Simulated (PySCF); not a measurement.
# From one method to the next for I, part 3 of 3

PySCF 2.14.0; each run moves one setting of the base script, with the edits that it forces. Earlier steps stand in the parts before.

### 8 Wb97x

Edit 6 changes functional: b3pw91 → wb97x.

Input file input.py:

```python
from pyscf import gto, dft

mol = gto.M(
    atom='I 0 0 0',
    basis='x2c-svpall',
    charge=0,
    spin=1,
    symmetry=True,
    verbose=4,
)
mf = dft.ROKS(mol, xc='wb97x')
mf = mf.sfx2c1e()
mf.kernel()
mf.analyze()
print('orbital energies (hartree):', mf.mo_energy[..., max(0, mol.nelec[1]-3):mol.nelec[0]+3].round(4))
```

The run is started by

```
$ OMP_NUM_THREADS=1 python input.py
```

Log:

```text
PySCF version 2.14.0

[INPUT] verbose = 4
[INPUT] num. atoms = 1
[INPUT] num. electrons = 53
[INPUT] charge = 0
[INPUT] spin (= nelec alpha-beta = 2S) = 1
[INPUT] symmetry True subgroup None
[INPUT] Mole.unit = angstrom
[INPUT] Symbol           X                Y                Z      unit          X                Y                Z       unit  Magmom
[INPUT]  1 I      0.000000000000   0.000000000000   0.000000000000 AA    0.000000000000   0.000000000000   0.000000000000 Bohr   0.0

nuclear repulsion = 0
point group symmetry = SO3
symmetry origin: [0. 0. 0.]
symmetry axis x: [1. 0. 0.]
symmetry axis y: [0. 1. 0.]
symmetry axis z: [0. 0. 1.]
num. orbitals of irrep s+0 = 6
num. orbitals of irrep p-1 = 5
num. orbitals of irrep p+0 = 5
num. orbitals of irrep p+1 = 5
num. orbitals of irrep d-2 = 3
num. orbitals of irrep d-1 = 3
num. orbitals of irrep d+0 = 3
num. orbitals of irrep d+1 = 3
num. orbitals of irrep d+2 = 3
number of shells = 3
number of NR pGTOs = 105
number of NR cGTOs = 36
basis = x2c-svpall
ecp = {}

******** <class 'pyscf.x2c.sfx2c1e.sfX2C1eSymAdaptedROKS'> ********
method = sfX2C1eSymAdaptedROKS
initial guess = minao
damping factor = 0
level_shift factor = 0
DIIS = <class 'pyscf.scf.diis.CDIIS'>
diis_start_cycle = 1
diis_space = 8
diis_damp = 0
SCF conv_tol = 1e-09
SCF conv_tol_grad = None
SCF max_cycles = 50
direct_scf = True
direct_scf_tol = 1e-13
num. doubly occ = 26  num. singly occ = 1
XC library pyscf.dft.libxc version 7.0.0
    S. Lehtola, C. Steigemann, M. J.T. Oliveira, and M. A.L. Marques.,  SoftwareX 7, 1–5 (2018)
XC functionals = wb97x
    J.-D. Chai and M. Head-Gordon.,  J. Chem. Phys. 128, 084106 (2008)
radial grids:
    Treutler-Ahlrichs [JCP 102, 346 (1995); DOI:10.1063/1.469408] (M4) radial grids

becke partition: Becke, JCP 88, 2547 (1988); DOI:10.1063/1.454033
pruning grids: <function nwchem_prune>
grids dens level: 3
symmetrized grids: True
atomic radii adjust function: <function treutler_atomic_radii_adjust>
small_rho_cutoff = 0

******** <class 'pyscf.x2c.sfx2c1e.SpinFreeX2CHelper'> ********
approx = 1e
xuncontract = 1
Freeze 0 electrons in irreps []
    53 free electrons in irreps s+0 p-1 p+0 p+1 d-2 d-1 d+0 d+1 d+2
Set gradient conv threshold to 3.16228e-05
tot grids = 21960
init E= -7114.97716567504
HOMO (p-1) = -0.357040517346988  LUMO (s+0) = 0.283415771173143
cycle= 1 E= -7115.21719650064  delta_E= -0.24  |g|= 0.0361  |ddm|= 0.908
HOMO (p-1) = -0.26914778155178  LUMO (s+0) = 0.299383119216572
cycle= 2 E= -7115.21763228405  delta_E= -0.000436  |g|= 0.00791  |ddm|= 0.0697
HOMO (p-1) = -0.270946215498355  LUMO (s+0) = 0.298064221968592
cycle= 3 E= -7115.21765088906  delta_E= -1.86e-05  |g|= 0.00154  |ddm|= 0.013
HOMO (p-1) = -0.270154058880841  LUMO (s+0) = 0.298552556170234
cycle= 4 E= -7115.21765184734  delta_E= -9.58e-07  |g|= 0.000132  |ddm|= 0.00375
HOMO (p-1) = -0.270239416622684  LUMO (s+0) = 0.29849418033138
cycle= 5 E= -7115.21765185276  delta_E= -5.42e-09  |g|= 9.79e-06  |ddm|= 0.000219
HOMO (p-1) = -0.270235674721298  LUMO (s+0) = 0.298496057960865
cycle= 6 E= -7115.21765185279  delta_E= -3.09e-11  |g|= 4.94e-07  |ddm|= 1.89e-05
HOMO (p-1) = -0.270235763307634  LUMO (s+0) = 0.298495950032772
Extra cycle  E= -7115.21765185279  delta_E= -1.82e-12  |g|= 1.14e-07  |ddm|= 2.02e-06
converged SCF energy = -7115.21765185279
**** SCF Summaries ****
Total Energy =                       -7115.217651852794006
Nuclear Repulsion Energy =               0.000000000000000
One-electron Energy =                -9749.882619497377163
Two-electron Energy =                 2634.664967644583612
Two-electron Coulomb Energy =         2818.072004622169061
DFT Exchange-Correlation Energy =     -183.407036977585506
Wave-function symmetry = SO3
occupancy for each irrep:    s+0  p-1  p+0  p+1  d-2  d-1  d+0  d+1  d+2
double occ                     5    3    4    4    2    2    2    2    2
single occ                     0    1    0    0    0    0    0    0    0
**** MO energy ****
                          Roothaan           | alpha              | beta
MO #1   (s+0 #1 ) energy= -1212.34239999775  | -1212.34301813975  | -1212.34178185576  occ= 2
MO #2   (s+0 #2 ) energy= -188.076970102204  | -188.077352242186  | -188.076587962223  occ= 2
MO #3   (p-1 #1 ) energy= -168.95880356829   | -168.960178591102  | -168.957428545478  occ= 2
MO #4   (p+1 #1 ) energy= -168.95634897798   | -168.956625048852  | -168.956072907109  occ= 2
MO #5   (p+0 #1 ) energy= -168.95634337704   | -168.956619447978  | -168.956067306102  occ= 2
MO #6   (s+0 #3 ) energy= -38.3777732230353  | -38.3783879387845  | -38.3771585072859  occ= 2
MO #7   (p-1 #2 ) energy= -32.1430108430011  | -32.144656061212   | -32.1413656247903  occ= 2
MO #8   (p+1 #2 ) energy= -32.1353740845467  | -32.1357184059542  | -32.1350297631393  occ= 2
MO #9   (p+0 #2 ) energy= -32.1353629549224  | -32.1357072770643  | -32.1350186327806  occ= 2
MO #10  (d-2 #1 ) energy= -22.7271052434257  | -22.7279489357362  | -22.7262615511152  occ= 2
MO #11  (d+2 #1 ) energy= -22.7271052098136  | -22.727949136925   | -22.7262612827023  occ= 2
MO #12  (d-1 #1 ) energy= -22.7270984392043  | -22.727942133008   | -22.7262547454006  occ= 2
MO #13  (d+0 #1 ) energy= -22.7235650886638  | -22.7239899258767  | -22.7231402514509  occ= 2
MO #14  (d+1 #1 ) energy= -22.721801869581   | -22.7220171714244  | -22.7215865677376  occ= 2
MO #15  (s+0 #4 ) energy= -6.97810938826471  | -6.97977189825461  | -6.97644687827468  occ= 2
MO #16  (p-1 #3 ) energy= -5.01328495607266  | -5.01684358174263  | -5.00972633040265  occ= 2
MO #17  (p+1 #3 ) energy= -4.99299521998988  | -4.99365266677869  | -4.99233777320107  occ= 2
MO #18  (p+0 #3 ) energy= -4.99298612449977  | -4.99364357305911  | -4.99232867594043  occ= 2
MO #19  (d-2 #2 ) energy= -2.07636586204902  | -2.07884787381867  | -2.07388385027938  occ= 2
MO #20  (d-1 #2 ) energy= -2.07636088023876  | -2.07884288171594  | -2.07387887876159  occ= 2
MO #21  (d+2 #2 ) energy= -2.0761177286481   | -2.07877995603496  | -2.07345550126126  occ= 2
MO #22  (d+0 #2 ) energy= -2.06468617441099  | -2.06586014225848  | -2.0635122065635   occ= 2
MO #23  (d+1 #2 ) energy= -2.05897544672169  | -2.05940602784847  | -2.05854486559491  occ= 2
MO #24  (s+0 #5 ) energy= -0.802045765231246 | -0.823480867661294 | -0.780610662801146 occ= 2
MO #25  (p+0 #4 ) energy= -0.370186807466829 | -0.376486574000637 | -0.363887040933024 occ= 2
MO #26  (p+1 #4 ) energy= -0.370186369125416 | -0.376486145938489 | -0.363886592312378 occ= 2
MO #27  (p-1 #4 ) energy= -0.270235763307634 | -0.418345890017415 | -0.122125631281951 occ= 1
MO #28  (s+0 #6 ) energy= 0.298495950032772  | 0.300279695505235  | 0.296712204560332  occ= 0
MO #29  (d+2 #3 ) energy= 0.437426947134575  | 0.424616601625961  | 0.450237292643188  occ= 0
MO #30  (d-1 #3 ) energy= 0.44184261796832   | 0.423734763268957  | 0.45995047266769   occ= 0
MO #31  (d-2 #3 ) energy= 0.441844416179032  | 0.423736569321313  | 0.459952263036752  occ= 0
MO #32  (d+0 #3 ) energy= 0.450580270454938  | 0.44370861347116   | 0.457451927438718  occ= 0
MO #33  (d+1 #3 ) energy= 0.457158909556577  | 0.453257292959394  | 0.461060526153763  occ= 0
MO #34  (p-1 #5 ) energy= 0.588683023791129  | 0.586882399730663  | 0.590483642535624  occ= 0
MO #35  (p+0 #5 ) energy= 0.613387105893677  | 0.613266408403265  | 0.61350780338409   occ= 0
MO #36  (p+1 #5 ) energy= 0.613387948792616  | 0.613267284517122  | 0.613508613068117  occ= 0
 ** Mulliken pop on meta-lowdin orthogonal AOs  **
 ** Mulliken pop  **
pop of  0 I 1s            2.00000
pop of  0 I 2s            2.00000
pop of  0 I 3s            2.00000
pop of  0 I 4s            2.00000
pop of  0 I 5s            1.99943
pop of  0 I 6s            0.00057
pop of  0 I 2px           2.00000
pop of  0 I 2py           2.00000
pop of  0 I 2pz           2.00000
pop of  0 I 3px           2.00000
pop of  0 I 3py           2.00000
pop of  0 I 3pz           2.00000
pop of  0 I 4px           2.00000
pop of  0 I 4py           2.00000
pop of  0 I 4pz           2.00000
pop of  0 I 5px           1.99956
pop of  0 I 5py           0.99867
pop of  0 I 5pz           1.99956
pop of  0 I 6px           0.00044
pop of  0 I 6py           0.00133
pop of  0 I 6pz           0.00044
pop of  0 I 3dxy          2.00000
pop of  0 I 3dyz          2.00000
pop of  0 I 3dz^2         2.00000
pop of  0 I 3dxz          2.00000
pop of  0 I 3dx2-y2       2.00000
pop of  0 I 4dxy          2.00000
pop of  0 I 4dyz          2.00000
pop of  0 I 4dz^2         2.00000
pop of  0 I 4dxz          2.00000
pop of  0 I 4dx2-y2       2.00000
pop of  0 I 5dxy          0.00000
pop of  0 I 5dyz          0.00000
pop of  0 I 5dz^2         0.00000
pop of  0 I 5dxz          0.00000
pop of  0 I 5dx2-y2       0.00001
 ** Mulliken atomic charges  **
charge of    0I =      0.00000
Dipole moment(X, Y, Z, Debye):  0.00000,  0.00000,  0.00000
orbital energies (hartree): [-0.802  -0.3702 -0.3702 -0.2702  0.2985  0.4374  0.4418]
```

Wall time 2.9 s (1 thread of Arm Neoverse V2, shared host).

Result: E(SCF) = -7115.217652 Eh, 6 cycles.

### 9 Side by side

What follows sums up all 3 parts.

| run | E(SCF) (hartree) | from base (eV) | cycles | gap, α spin (eV) | after the SCF |
| --- | --- | --- | --- | --- | --- |
| base | -7115.138731 | 0 | 6 | n/a | n/a |
| MP2 (UHF) | -7112.069918 | not comparable | 7 | 20.60 | MP2 correlation -2.504 eV, core frozen |
| stability test (UKS) | -7115.139781 | -0.0286 | 6 | 13.42 | unstable: real -> complex, UHF/UKS -> GHF/GKS |
| MP2 (UHF) | -7112.069918 | not comparable | 7 | 20.60 | MP2 correlation -2.703 eV |
| wb97x-v | -7114.672178 | not comparable | 6 | n/a | n/a |
| bhandhlyp | -7114.976155 | not comparable | 6 | n/a | n/a |
| wb97x | -7115.217652 | not comparable | 6 | n/a | n/a |

Wall time on 1 thread of Arm Neoverse V2, shared host, start-up included: base 1.7 s; MP2 (UHF) 1.1 s; stability test (UKS) 4.1 s; MP2 (UHF) 1.1 s; wb97x-v 12 s; bhandhlyp 1.7 s; wb97x 2.9 s.

In words: A lower total energy from another functional means nothing by itself. The dearest run is “wb97x-v”, at 12 s against 1.7 s.
